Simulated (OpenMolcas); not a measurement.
# Yb³⁺ among point charges: CASSCF levels and susceptibility

Aim: the splitting of the states of Yb³⁺ in the field of 4 point charges, its lowest levels with spin-orbit coupling and its magnetic susceptibility.

Method: state-averaged CASSCF, spin-orbit coupling by RASSI with atomic mean-field integrals. Code: OpenMolcas 26.06.

## 1. What is computed

* Species: Yb³⁺ (ytterbium, Z = 70, 67 electrons)
* Basis: ANO-RCC-VDZP [7s6p4d2f1g], 68 functions
* Scalar Hamiltonian: DKH2, point nucleus
* Inactive shells: 1s 2s 2p 3s 3p 3d 4s 4p 4d 5s 5p
* Active space: 13 electrons in 7 orbitals (4f)
* Some configurations of this space: 4f13
* Orbitals: optimised for the highest spin of each parity, averaged over all roots

The outer shells:

4f13
```
4f [↑↓][↑↓][↑↓][↑↓][↑↓][↑↓][↑ ]
```

The ion sits among 4 point charges of -2 e arranged as a tetrahedron (Td), 2.57 Å from the ion.

The work runs as a chain of OpenMolcas steps in one folder; each step below is one input file. Labels, J, g values, rates, χT and fits are worked out afterwards by a script from the matrices that RASSI stores.

## 2. One- and two-electron integrals

a.inp reads:

```
&GATEWAY
Coord
1

Yb 0.0 0.0 0.0
Basis=ANO-RCC-VDZP
Group=NoSym
NoMove
AngMom=0.0 0.0 0.0
AMFI
XField
4 Angstrom 0
1.483790 1.483790 1.483790 -2.000000
1.483790 -1.483790 -1.483790 -2.000000
-1.483790 1.483790 -1.483790 -2.000000
-1.483790 -1.483790 1.483790 -2.000000
&SEWARD
```

The run is started by

```bash
$ OMP_NUM_THREADS=1 MOLCAS_MEM=2252 MOLCAS_PROJECT=a pymolcas a.inp > a.log
```

The log of the run:

```text
Basis set label: YB.ANO-RCC...7S6P4D2F1G.

      Electronic valence basis set:
      ------------------
      Associated Effective Charge  70.000000 au
      Associated Actual Charge     70.000000 au
      Nuclear Model: Point charge

      Shell  nPrim  nBasis  Cartesian Spherical Contaminant
         s      25       7        X
         p      22       6        X
         d      15       4                 X
         f      11       2                 X
         g       4       1                 X
                  Relativistic Douglas-Kroll-Hess integrals:
                    - DKH order of Hamiltonian: 2
                    - DKH order of Properties : 0
                  Atomic mean-field integrals
```

## 3. CASSCF: doublets, 7 roots

a.inp reads:

```
&RASSCF
FileOrb=start.orb
Symmetry=1
Spin=2
nActEl=13 0 0
Inactive=27
Ras2=7
CIRoot=7 7 1
SDav=7
CIMx=300
Iter=120 100
PrWF=0.3
OrbListing=Nothing
MaxOrb=0
>>> COPY $Project.JobIph JOB001
```

start.orb holds the contracted functions of the basis, ordered by shell, or the orbitals of the step before.

The log of the run, shortened:

```text
[...]
      Number of active orbitals                  7
[...]
      Spin quantum number                      0.5
[...]
      Active orbitals                            7
[...]
      Number of CSFs                             7
      Number of root(s) required                 7
[...]
      Convergence after 27 iterations
[...]
      Natural orbitals and occupation numbers for root  1
      sym 1:   2.000000   1.000000   2.000000   2.000000   2.000000   2.000000   2.000000
      Natural orbitals and occupation numbers for root  2
      sym 1:   2.000000   2.000000   2.000000   2.000000   2.000000   1.000000   2.000000
      Natural orbitals and occupation numbers for root  3
      sym 1:   2.000000   2.000000   1.000000   2.000000   2.000000   2.000000   2.000000
::    RASSCF root number  1 Total energy: -14049.97548874
::    RASSCF root number  2 Total energy: -14049.97488816
::    RASSCF root number  3 Total energy: -14049.97488816
::    RASSCF root number  4 Total energy: -14049.97488816
::    RASSCF root number  5 Total energy: -14049.97455903
::    RASSCF root number  6 Total energy: -14049.97455903
::    RASSCF root number  7 Total energy: -14049.97455903
```

## 4. RASSI: spin-orbit coupling between the states

a.inp reads:

```
&RASSI
NrOfJobIphs=1 7
1 2 3 4 5 6 7
IphNames
JOB001
EJob
SpinOrbit
DIPRint=1.0
SOCoupling=1000.0
Subsets=2
Property=9
'ANGMOM' 1 'ANGMOM' 2 'ANGMOM' 3 'MLTPL  1' 1 'MLTPL  1' 2 'MLTPL  1' 3
'AMFI' 1 'AMFI' 2 'AMFI' 3
SOProperty=3
'ANGMOM' 1 'ANGMOM' 2 'ANGMOM' 3
```

The log of the run, shortened:

```text
SPIN-FREE ENERGIES:
  (Shifted by EMIN (a.u.) =     -14049.9754887407)
 SF State       Relative EMIN(au)   Rel lowest level(eV)    D:o, cm**(-1)      L_eff
     1             0.0000000000        0.0000000000              0.0000         3.0
     2             0.0006005776        0.0163425493            131.8115         3.0
     3             0.0006005776        0.0163425493            131.8115         3.0
     4             0.0006005776        0.0163425493            131.8115         3.0
     5             0.0009297100        0.0252986985            204.0478         3.0
     6             0.0009297100        0.0252986985            204.0478         3.0
     7             0.0009297100        0.0252986985            204.0478         3.0
     Dipole printing threshold changed to   1.00000000E+00
[...]
Eigenvalues of complex Hamiltonian:
   -----------------------------------
  (Shifted by EMIN (a.u.) =     -14049.9754887407)
 SO State       Relative EMIN(au)   Rel lowest level(eV)    D:o, cm**(-1)     J-value
     1            -0.0203243766        0.0000000000              0.0000         2.8
     2            -0.0203243766        0.0000000000              0.0000         2.8
     3            -0.0198475928        0.0129739482            104.6419         3.0
     4            -0.0198475928        0.0129739482            104.6419         3.0
     5            -0.0198475928        0.0129739481            104.6419         2.6
     6            -0.0198475928        0.0129739481            104.6419         2.6
     7            -0.0196276841        0.0189579669            152.9063         2.8
     8            -0.0196276841        0.0189579669            152.9063         2.8
     9             0.0277815360        1.3090285671          10558.0274         2.0
    10             0.0277815360        1.3090285671          10558.0274         2.0
    11             0.0282282865        1.3211852689          10656.0778         2.3
[...]
```

These steps took 5.6 s in all on 1 thread, shared host.

Spin-free states, with their symmetry labels:

```
state  degeneracy  E (cm-1)  free-ion L (%)
  2A1           1         0         F (100)
  2T1           3       132         F (100)
  2T2           3       204         F (100)
```

With spin-orbit coupling:

| E (cm-1) | Degeneracy | Label | 2S+1 | J | abs mJ (%) | g |
| --- | --- | --- | --- | --- | --- | --- |
| 0.0 | 2 | Γ6 | 2 | 3.50 | 5/2 (75) | 3.44 3.44 3.44 |
| 104.6 | 4 | Γ8 | 2 | 3.50 | 3/2 (37) |  |
| 152.9 | 2 | Γ7 | 2 | 3.50 | 1/2 (58) | 2.67 2.67 2.67 |
| 10558 | 2 | Γ6 | 2 | 2.50 | 3/2 (83) | 1.44 1.44 1.44 |
| 10656 | 4 | Γ8 | 2 | 2.50 | 1/2 (50) |  |

Principal g values are given for doublets only; a zero marks a field direction without first-order Zeeman splitting.

Powder χT (cm³ K/mol): 1.15 at 2 K, 1.21 at 5 K, 1.30 at 10 K, 1.50 at 20 K, 2.01 at 50 K, 2.38 at 100 K, 2.49 at 150 K, 2.53 at 200 K, 2.55 at 250 K, 2.56 at 300 K.

Stevens parameters of the J = 7/2 multiplet, 153 cm⁻¹ wide (cm⁻¹): B40 = 8.078e-02, B44 = 4.039e-01, B60 = 2.182e-04, B64 = -4.584e-03.

## 5. Results

```
                                            quantity                            value
                                              method                           CASSCF
                              spin-free ground state  2A1, 1-fold in its orbital part
first state of the same spin within the active space                  2T1 at 132 cm⁻¹
                                        lowest level  2-fold Γ6, g = 3.44, 3.44, 3.44
                                          next level                       104.6 cm⁻¹
                                         χT at 300 K                   2.56 cm³ K/mol
                           effective moment at 300 K                          4.52 μB
```

What this shows: The spin-free ground state (2A1) comes to 100 % from free-ion F terms and keeps the highest spin of the shell. This is an electrostatic model: the charges have no orbitals.
